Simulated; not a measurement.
**C8: harmonic vibrations, relaxing the atoms and batch in weak fields**

Aim: for C8, 4 runs in a chain (harmonic vibrations, relaxing the atoms and batch in weak fields).

Computed with an electronic-structure code (DFT unrestricted B3LYP, Gaussian basis 6-31g*, and further levels as typed in the inputs, unless a step's input says otherwise).

**What is known from experiment.**

Infrared bands of linear C₈

Linear C₈ is a centrosymmetric chain of cumulated double bonds, so its infrared-active stretches are the antisymmetric ones. Two of these fundamentals have been measured by FTIR spectroscopy on clusters made by laser ablation and isolated in solid neon at 5 K: ν₅ at 2067.69 ± 0.01 cm⁻¹ and ν₆ at 1707.47 ± 0.05 cm⁻¹ [1]. The uncertainties are statistical, being 95% confidence bounds on the fitted line centres [1]. In solid argon at 10 K, a band at 2065.0 cm⁻¹ from laser-ablated graphite is assigned to ν₅ on the basis of earlier work [2]. This lies 2.7 cm⁻¹ below the neon value, but because the assignment is taken over from the literature, the difference should not be read as an established matrix shift.

For the free molecule, infrared depletion spectroscopy of a supersonic beam, with C₈ formed by fragmenting C₆₀, gives band centres at 4.8 and 5.9 µm, assigned to antisymmetric stretches by comparison with DFT spectra [3]. These agree with the neon values of ν₅ and ν₆ to the 0.1 µm quoted, which is too coarse to fix the matrix shifts. A further gas-phase band at 3.4 µm is assigned, with the help of anharmonic calculations, to a combination band [3]; it has no counterpart among harmonic fundamentals.

Sources

[1] "Production of carbon clusters $\text{C}_3$ to $\text{C}_{12}$ with a cryogenic buffer-gas beam source" (2017, arXiv:1707.03312)
[2] "Laboratory experiments on the low temperature formation of carbonaceous grains in the ISM" (2017, arXiv:1710.08445)
[3] "Infrared bands of neutral gas-phase carbon clusters in a broad spectral range" (2024, doi:10.1039/d3cp05756a)

The runs below aren't set against these values.

**1. Starting point**

Bond lengths: C1–C2 1.301 Å, C2–C3 1.293 Å, C3–C4 1.277 Å, C4–C5 1.284 Å, C5–C6 1.277 Å, C6–C7 1.293 Å, C7–C8 1.301 Å. Angles: C1–C2–C3 180.0°, C2–C3–C4 180.0°, C3–C4–C5 180.0°, C4–C5–C6 180.0°, C5–C6–C7 180.0°, C6–C7–C8 180.0°.

Coordinates:

```xyz
8

C     0.0000    0.0000   -4.5132
C     0.0000    0.0000   -3.2123
C     0.0000    0.0000   -1.9197
C     0.0000    0.0000   -0.6422
C     0.0000    0.0000    0.6422
C     0.0000    0.0000    1.9197
C     0.0000    0.0000    3.2123
C     0.0000    0.0000    4.5132
```

**2. Harmonic vibrations: C8**

It takes the final geometry of an earlier run.

input.yaml reads:

```yaml
crystal:
  periodic: [false, false, false]
  atoms:
    - { symbol: C, position_ang: [0.0, 0.0, -4.51322278] }
    - { symbol: C, position_ang: [0.0, 0.0, -3.21228419] }
    - { symbol: C, position_ang: [0.0, 0.0, -1.91967055] }
    - { symbol: C, position_ang: [0.0, 0.0, -0.64221491] }
    - { symbol: C, position_ang: [0.0, 0.0, 0.64221491] }
    - { symbol: C, position_ang: [0.0, 0.0, 1.91967056] }
    - { symbol: C, position_ang: [0.0, 0.0, 3.21228419] }
    - { symbol: C, position_ang: [0.0, 0.0, 4.51322278] }
magnetization:
  spin_polarized: true
  initial_magnetization: 2
basis:
  gaussian: { orbitals: "6-31g*" }
hamiltonian:
  xc: { name: B3LYP }
phonons: {}
```

Started as:

```sh
> dft run input.yaml --threads 8 --pin off --max-ram 16384MiB --backend cpu --events-out ev --progress --plain --runs-dir out
```

What it wrote (excerpt; [...] marks lines left out):

```text
Warning: RAYON_NUM_THREADS=8 ignored (pool sized by the plan → 8); use --threads N
[...]
Functional definition: B3LYP
[...]
1292 factors; integrals over basis functions are off by at most 2.7e-4 eV
[...]
a density is far from that of the atoms, so the factors are made again for it
1357 factors; integrals over basis functions are off by at most 2.7e-4 eV
mean field -8283.74657024 eV, -304.4220715311 hartree, gradient 4.7e-5 eV, S^2 2.061809; 0 other end points of the search recorded, 0 dependent functions left out
[...]
reference -8283.74686418 eV, -304.4220823334 hartree; 25, 23 occupied and 95, 97 virtual orbitals, 1357 factors
[...]
1292 factors; integrals over basis functions are off by at most 2.7e-4 eV
[...]
a density is far from that of the atoms, so the factors are made again for it
1357 factors; integrals over basis functions are off by at most 2.7e-4 eV
mean field -8283.74656763 eV, -304.4220714355 hartree, gradient 9.2e-7 eV, S^2 2.061809; 0 other end points of the search recorded, 0 dependent functions left out
[...]
reference -8283.74686158 eV, -304.4220822378 hartree; 25, 23 occupied and 95, 97 virtual orbitals, 1357 factors
[...]
1292 factors; integrals over basis functions are off by at most 2.7e-4 eV
a density is far from that of the atoms, so the factors are made again for it
1357 factors; integrals over basis functions are off by at most 2.7e-4 eV
[...]
1357 factors; integrals over basis functions are off by at most 2.7e-4 eV
mean field -8283.74655266 eV, -304.4220708850 hartree, gradient 1.0e-6 eV, S^2 2.061810; 0 other end points of the search recorded, 0 dependent functions left out
[...]
reference -8283.74684660 eV, -304.4220816872 hartree; 25, 23 occupied and 95, 97 virtual orbitals, 1357 factors
[...]
1292 factors; integrals over basis functions are off by at most 2.7e-4 eV
[...]
a density is far from that of the atoms, so the factors are made again for it
1357 factors; integrals over basis functions are off by at most 2.7e-4 eV
mean field -8283.74655266 eV, -304.4220708850 hartree, gradient 1.0e-6 eV, S^2 2.061810; 0 other end points of the search recorded, 0 dependent functions left out
[...]
reference -8283.74684660 eV, -304.4220816872 hartree; 25, 23 occupied and 95, 97 virtual orbitals, 1357 factors
[...]
1292 factors; integrals over basis functions are off by at most 2.7e-4 eV
a density is far from that of the atoms, so the factors are made again for it
1357 factors; integrals over basis functions are off by at most 2.7e-4 eV
mean field -8283.74655266 eV, -304.4220708850 hartree, gradient 1.0e-6 eV, S^2 2.061810; 0 other end points of the search recorded, 0 dependent functions left out
[...]
reference -8283.74684660 eV, -304.4220816873 hartree; 25, 23 occupied and 95, 97 virtual orbitals, 1357 factors
[...]
1292 factors; integrals over basis functions are off by at most 2.7e-4 eV
a density is far from that of the atoms, so the factors are made again for it
1357 factors; integrals over basis functions are off by at most 2.7e-4 eV
[...]
mean field -8283.74619220 eV, -304.4220576384 hartree, gradient 6.9e-7 eV, S^2 2.062203; 0 other end points of the search recorded, 0 dependent functions left out
[...]
```

**3. More of the same log: b3s-vib**

Output, continued (excerpt; [...] marks lines left out):

```text
reference -8283.74648614 eV, -304.4220684405 hartree; 25, 23 occupied and 95, 97 virtual orbitals, 1357 factors
[...]
1292 factors; integrals over basis functions are off by at most 2.8e-4 eV
a density is far from that of the atoms, so the factors are made again for it
1357 factors; integrals over basis functions are off by at most 2.7e-4 eV
mean field -8283.74619255 eV, -304.4220576514 hartree, gradient 8.8e-7 eV, S^2 2.061419; 0 other end points of the search recorded, 0 dependent functions left out
[...]
reference -8283.74648650 eV, -304.4220684539 hartree; 25, 23 occupied and 95, 97 virtual orbitals, 1357 factors
[...]
1292 factors; integrals over basis functions are off by at most 2.7e-4 eV
a density is far from that of the atoms, so the factors are made again for it
1357 factors; integrals over basis functions are off by at most 2.7e-4 eV
[...]
Atom 0 at     0.000000     0.000000    -4.513223 Å, force    -0.000000     0.000000     0.000078 eV/Å
Atom 1 at     0.000000     0.000000    -3.212284 Å, force     0.000000     0.000000    -0.000126 eV/Å
Atom 2 at     0.000000     0.000000    -1.919671 Å, force    -0.000000    -0.000000     0.000033 eV/Å
Atom 3 at     0.000000     0.000000    -0.642215 Å, force    -0.000000     0.000000     0.000120 eV/Å
Atom 4 at     0.000000     0.000000     0.642215 Å, force     0.000000    -0.000000    -0.000120 eV/Å
Atom 5 at     0.000000     0.000000     1.919671 Å, force    -0.000000    -0.000000    -0.000033 eV/Å
Atom 6 at     0.000000     0.000000     3.212284 Å, force    -0.000000     0.000000     0.000126 eV/Å
Atom 7 at     0.000000     0.000000     4.513223 Å, force     0.000000     0.000000    -0.000078 eV/Å
Dipole moment:     0.000000    -0.000000    -0.000000 e Å
Vibrations: 67.05 67.05 160.94 160.94 265.81 265.81 430.34 430.34 517.53 618.59 618.59 808.36 808.36 980.36 1405.78 1771.37 2032.02 2142.17 2166.33 cm⁻¹, zero-point energy 0.974377 eV
```

Wall time 31 s (8 threads of Arm Neoverse V1, shared host); peak memory 0.37 GiB.

Harmonic frequencies from the force constants, with rigid motions projected out (i: imaginary):

```csv
mode,cm⁻¹,IR (km/mol)
1,67,9.1
2,67,9.1
3,161,0.0
4,161,0.0
5,266,10.5
6,266,10.5
7,431,0.0
8,431,0.0
9,518,0.0
10,619,0.1
11,619,0.1
12,809,0.0
13,809,0.0
14,981,16.2
15,1406,0.0
16,1772,664.5
17,2033,0.0
18,2143,0.0
19,2167,1903.1
```

**4. Relaxing the atoms: unrestricted B3LYP, Gaussian basis cc-pVDZ**

input.yaml reads:

```yaml
relax:
  f_tol: 0.001
  max_steps: 200
crystal:
  periodic: [false, false, false]
  atoms:
    - { symbol: C, position_ang: [0.0, 0.0, -4.5125] }
    - { symbol: C, position_ang: [0.0, 0.0, -3.2125] }
    - { symbol: C, position_ang: [0.0, 0.0, -1.9275] }
    - { symbol: C, position_ang: [0.0, 0.0, -0.6425] }
    - { symbol: C, position_ang: [0.0, 0.0, 0.6425] }
    - { symbol: C, position_ang: [0.0, 0.0, 1.9275] }
    - { symbol: C, position_ang: [0.0, 0.0, 3.2125] }
    - { symbol: C, position_ang: [0.0, 0.0, 4.5125] }
magnetization:
  spin_polarized: true
  initial_magnetization: 2
basis:
  gaussian: { orbitals: cc-pVDZ }
hamiltonian:
  xc: { name: B3LYP }
```

Started as:

```sh
> dft run input.yaml --threads 8 --pin off --max-ram 16384MiB --backend cpu --events-out ev --progress --plain --runs-dir out
```

What it wrote (excerpt; [...] marks lines left out):

```text
Warning: RAYON_NUM_THREADS=8 ignored (pool sized by the plan → 8); use --threads N
[...]
[... 1 set-up line as earlier in the session ...]
[...]
1204 factors; integrals over basis functions are off by at most 1.4e-4 eV
[...]
mean field -8284.38069625 eV, -304.4453752324 hartree, gradient 3.2e-5 eV, S^2 2.063273; 2 other end points of the search recorded, 0 dependent functions left out
[...]
reference -8284.38092173 eV, -304.4453835186 hartree; 25, 23 occupied and 87, 89 virtual orbitals, 1204 factors
relax step   1: F+E_penalty+E_count = -8284.38069625 eV  Δ(F+E_penalty+E_count) = +0.000e0 eV  max|allowed force component| = 9.235e-1 eV/Å  Δτ_max = 0.0000 Å  (56 SCF iters, accepted)
[...]
relax step   4: F+E_penalty+E_count = -8284.39275244 eV  Δ(F+E_penalty+E_count) = -6.967e-6 eV  max|allowed force component| = 3.103e-3 eV/Å  Δτ_max = 0.0001 Å  (31 SCF iters, accepted)
[...]
reference -8284.39297863 eV, -304.4458266014 hartree; 25, 23 occupied and 87, 89 virtual orbitals, 1204 factors
Total energy: -8284.39297863 eV, -304.4458266014 hartree
Atom 0 at    -0.000000     0.000000    -4.528042 Å, force     0.000000     0.000000     0.000121 eV/Å
Atom 1 at    -0.000000     0.000000    -3.223349 Å, force     0.000000    -0.000000    -0.000153 eV/Å
Atom 2 at     0.000000    -0.000000    -1.926261 Å, force    -0.000000     0.000000     0.000114 eV/Å
Atom 3 at     0.000000    -0.000000    -0.644430 Å, force    -0.000000     0.000000    -0.000063 eV/Å
Atom 4 at     0.000000    -0.000000     0.644430 Å, force    -0.000000    -0.000000     0.000063 eV/Å
Atom 5 at     0.000000    -0.000000     1.926261 Å, force     0.000000    -0.000000    -0.000114 eV/Å
Atom 6 at    -0.000000     0.000000     3.223349 Å, force    -0.000000    -0.000000     0.000153 eV/Å
Atom 7 at    -0.000000     0.000000     4.528042 Å, force     0.000000     0.000000    -0.000121 eV/Å
Dipole moment:     0.000000     0.000000     0.000000 e Å
```

It took 7.5 s on 8 threads of Arm Neoverse V1, shared host; peak memory 0.34 GiB.

Relaxation path:

```csv
step,energy from step 1 (eV),largest force component (eV/Å)
1,0.0000,0.9235
2,-0.0114,0.2462
3,-0.0120,0.0266
4,-0.0121,0.0031
5,-0.0121,0.0002
```

Step 1 is the start.

Before: Bond lengths: C1–C2 1.300 Å, C2–C3 1.285 Å, C3–C4 1.285 Å, C4–C5 1.285 Å, C5–C6 1.285 Å, C6–C7 1.285 Å, C7–C8 1.300 Å. Angles: C1–C2–C3 180.0°, C2–C3–C4 180.0°, C3–C4–C5 180.0°, C4–C5–C6 180.0°, C5–C6–C7 180.0°, C6–C7–C8 180.0°.

After: Bond lengths: C1–C2 1.305 Å, C2–C3 1.297 Å, C3–C4 1.282 Å, C4–C5 1.289 Å, C5–C6 1.282 Å, C6–C7 1.297 Å, C7–C8 1.305 Å. Angles: C1–C2–C3 180.0°, C2–C3–C4 180.0°, C3–C4–C5 180.0°, C4–C5–C6 180.0°, C5–C6–C7 180.0°, C6–C7–C8 180.0°.

**5. Batch in weak fields**

It takes final geometries of earlier steps.

input.yaml reads:

```yaml
magnetization:
  spin_polarized: true
  initial_magnetization: 2
hamiltonian:
  xc: { name: B3LYP }
batch:
  members: [f0p.yaml, f0m.yaml, f1p.yaml, f1m.yaml, f2p.yaml, f2m.yaml]
output:
  forces: true
# f0m.yaml, one of 6 members:
crystal:
  periodic: [false, false, false]
  atoms:
    - { symbol: C, position_ang: [0.0, 0.0, -4.52804155] }
    - { symbol: C, position_ang: [0.0, 0.0, -3.22334944] }
    - { symbol: C, position_ang: [0.0, 0.0, -1.92626107] }
    - { symbol: C, position_ang: [0.0, 0.0, -0.64443016] }
    - { symbol: C, position_ang: [0.0, 0.0, 0.64443016] }
    - { symbol: C, position_ang: [0.0, 0.0, 1.92626108] }
    - { symbol: C, position_ang: [0.0, 0.0, 3.22334944] }
    - { symbol: C, position_ang: [0.0, 0.0, 4.52804154] }
basis:
  gaussian:
    orbitals: cc-pVDZ
    point_charges:
      - { charge: 2.500062, position_ang: [60.0, 0.0, 0.0] }
      - { charge: -2.500062, position_ang: [-60.0, 0.0, 0.0] }
```

What it wrote (excerpt; [...] marks lines left out):

```text
Warning: RAYON_NUM_THREADS=8 ignored (pool sized by the plan → 8); use --threads N
[...]
[... 1 set-up line as earlier in the session ...]
[...]
Member 3: Total energy: -8284.39305252 eV, -304.4458293168 hartree
Member 3: Atom 0 at     0.000000     0.000000    -4.528042 Å, force    -0.000000     0.005654     0.000122 eV/Å
Member 3: Atom 1 at     0.000000     0.000000    -3.223349 Å, force     0.000000    -0.003108    -0.000158 eV/Å
Member 3: Atom 2 at     0.000000     0.000000    -1.926261 Å, force    -0.000000    -0.002453     0.000113 eV/Å
Member 3: Atom 3 at     0.000000     0.000000    -0.644430 Å, force    -0.000000    -0.000125    -0.000069 eV/Å
Member 3: Atom 4 at     0.000000     0.000000     0.644430 Å, force     0.000000    -0.000125     0.000068 eV/Å
Member 3: Atom 5 at     0.000000     0.000000     1.926261 Å, force     0.000000    -0.002453    -0.000115 eV/Å
[...]
Member 4: Dipole moment:     0.000000     0.000000     0.079523 e Å
Member 5: Total energy: -8284.39377938 eV, -304.4458560284 hartree
Member 5: Atom 0 at     0.000000     0.000000    -4.528042 Å, force    -0.000000    -0.000000    -0.039120 eV/Å
Member 5: Atom 1 at     0.000000     0.000000    -3.223349 Å, force     0.000000     0.000000     0.064226 eV/Å
Member 5: Atom 2 at     0.000000     0.000000    -1.926261 Å, force    -0.000000     0.000000    -0.033359 eV/Å
Member 5: Atom 3 at     0.000000     0.000000    -0.644430 Å, force    -0.000000    -0.000000     0.008087 eV/Å
Member 5: Atom 4 at     0.000000     0.000000     0.644430 Å, force     0.000000    -0.000000     0.008359 eV/Å
Member 5: Atom 5 at     0.000000     0.000000     1.926261 Å, force     0.000000    -0.000000    -0.033653 eV/Å
Member 5: Atom 6 at     0.000000     0.000000     3.223349 Å, force    -0.000000     0.000000     0.064363 eV/Å
Member 5: Atom 7 at     0.000000     0.000000     4.528042 Å, force     0.000000    -0.000000    -0.038771 eV/Å
Member 5: Dipole moment:     0.000000     0.000000    -0.079523 e Å
```

Run time: 16 s. Hardware: 8 threads of Arm Neoverse V1, shared host; peak memory 1.4 GiB.

**6. Harmonic vibrations**

It takes the final geometry of step 5.

input.yaml reads:

```yaml
crystal:
  periodic: [false, false, false]
  atoms:
    - { symbol: C, position_ang: [0.0, 0.0, -4.52804155] }
    - { symbol: C, position_ang: [0.0, 0.0, -3.22334944] }
    - { symbol: C, position_ang: [0.0, 0.0, -1.92626107] }
    - { symbol: C, position_ang: [0.0, 0.0, -0.64443016] }
    - { symbol: C, position_ang: [0.0, 0.0, 0.64443016] }
    - { symbol: C, position_ang: [0.0, 0.0, 1.92626108] }
    - { symbol: C, position_ang: [0.0, 0.0, 3.22334944] }
    - { symbol: C, position_ang: [0.0, 0.0, 4.52804154] }
magnetization:
  spin_polarized: true
  initial_magnetization: 2
basis:
  gaussian: { orbitals: cc-pVDZ }
hamiltonian:
  xc: { name: B3LYP }
phonons: {}
```

Started as:

```sh
> dft run input.yaml --threads 8 --pin off --max-ram 16384MiB --backend cpu --events-out ev --progress --plain --runs-dir out
```

What it wrote (excerpt; [...] marks lines left out):

```text
Warning: RAYON_NUM_THREADS=8 ignored (pool sized by the plan → 8); use --threads N
[...]
[... 1 set-up line as earlier in the session ...]
[...]
1204 factors; integrals over basis functions are off by at most 1.5e-4 eV
[...]
mean field -8284.39275255 eV, -304.4458182932 hartree, gradient 2.9e-5 eV, S^2 2.063521; 4 other end points of the search recorded, 0 dependent functions left out
[...]
reference -8284.39297863 eV, -304.4458266014 hartree; 25, 23 occupied and 87, 89 virtual orbitals, 1204 factors
[...]
1204 factors; integrals over basis functions are off by at most 1.5e-4 eV
[...]
mean field -8284.39274983 eV, -304.4458181930 hartree, gradient 1.4e-6 eV, S^2 2.063521; 0 other end points of the search recorded, 0 dependent functions left out
[...]
reference -8284.39297590 eV, -304.4458265012 hartree; 25, 23 occupied and 87, 89 virtual orbitals, 1204 factors
[...]
1204 factors; integrals over basis functions are off by at most 1.5e-4 eV
[...]
Total energy: -8284.39297863 eV, -304.4458266014 hartree
Atom 0 at     0.000000     0.000000    -4.528042 Å, force     0.000000     0.000000     0.000116 eV/Å
Atom 1 at     0.000000     0.000000    -3.223349 Å, force     0.000000    -0.000000    -0.000146 eV/Å
Atom 2 at     0.000000     0.000000    -1.926261 Å, force    -0.000000     0.000000     0.000110 eV/Å
Atom 3 at     0.000000     0.000000    -0.644430 Å, force    -0.000000     0.000000    -0.000058 eV/Å
Atom 4 at     0.000000     0.000000     0.644430 Å, force    -0.000000    -0.000000     0.000058 eV/Å
Atom 5 at     0.000000     0.000000     1.926261 Å, force     0.000000     0.000000    -0.000110 eV/Å
Atom 6 at     0.000000     0.000000     3.223349 Å, force    -0.000000    -0.000000     0.000146 eV/Å
Atom 7 at     0.000000     0.000000     4.528042 Å, force     0.000000     0.000000    -0.000116 eV/Å
Dipole moment:     0.000000    -0.000000    -0.000000 e Å
Vibrations: 65.19 65.19 159.46 159.46 263.59 263.59 412.58 412.58 516.25 583.94 583.94 705.74 705.74 978.92 1403.81 1769.45 2032.17 2143.78 2167.39 cm⁻¹, zero-point energy 0.954230 eV
```

It took 20 s on 8 threads of Arm Neoverse V1, shared host; peak memory 0.34 GiB.

Harmonic frequencies from the force constants, with rigid motions projected out (i: imaginary):

```csv
mode,cm⁻¹,IR (km/mol)
1,65,8.8
2,65,8.8
3,160,0.0
4,160,0.0
5,264,10.5
6,264,10.5
7,413,0.0
8,413,0.0
9,516,0.0
10,584,0.1
11,584,0.1
12,706,0.0
13,706,0.0
14,979,18.1
15,1404,0.0
16,1770,746.7
17,2033,0.0
18,2145,0.0
19,2168,2013.9
```

**7. Results**

| step | level | energy above the lowest (eV) | charge | 2S+1 typed | ⟨S²⟩ | dipole (D) | time |
| --- | --- | --- | --- | --- | --- | --- | --- |
| 2 | unrestricted B3LYP, Gaussian basis 6-31g* | n/a | 0 | 3 | 2.06 | 0.00 | 31 s |
| 4 | unrestricted B3LYP, Gaussian basis cc-pVDZ | 0.000 | 0 | 3 | 2.06 | 0.00 | 7.5 s |
| 6 | unrestricted B3LYP, Gaussian basis cc-pVDZ | 0.000 | 0 | 3 | 2.06 | 0.00 | 20 s |

Energies compare only among runs of one formula, size, charge, level and basis; each such set counts from its lowest member.

| quantity | value |
| --- | --- |
| harmonic frequencies (step 2) | 67 to 2167 cm⁻¹ |
| zero-point energy (step 2) | 0.975 eV |
| mean polarisability (step 5) | 22.60 Å³ |
| harmonic frequencies (step 6) | 65 to 2168 cm⁻¹ |
| zero-point energy (step 6) | 0.955 eV |

In step 2 all modes are real: a minimum. In step 6 all modes are real: a minimum.
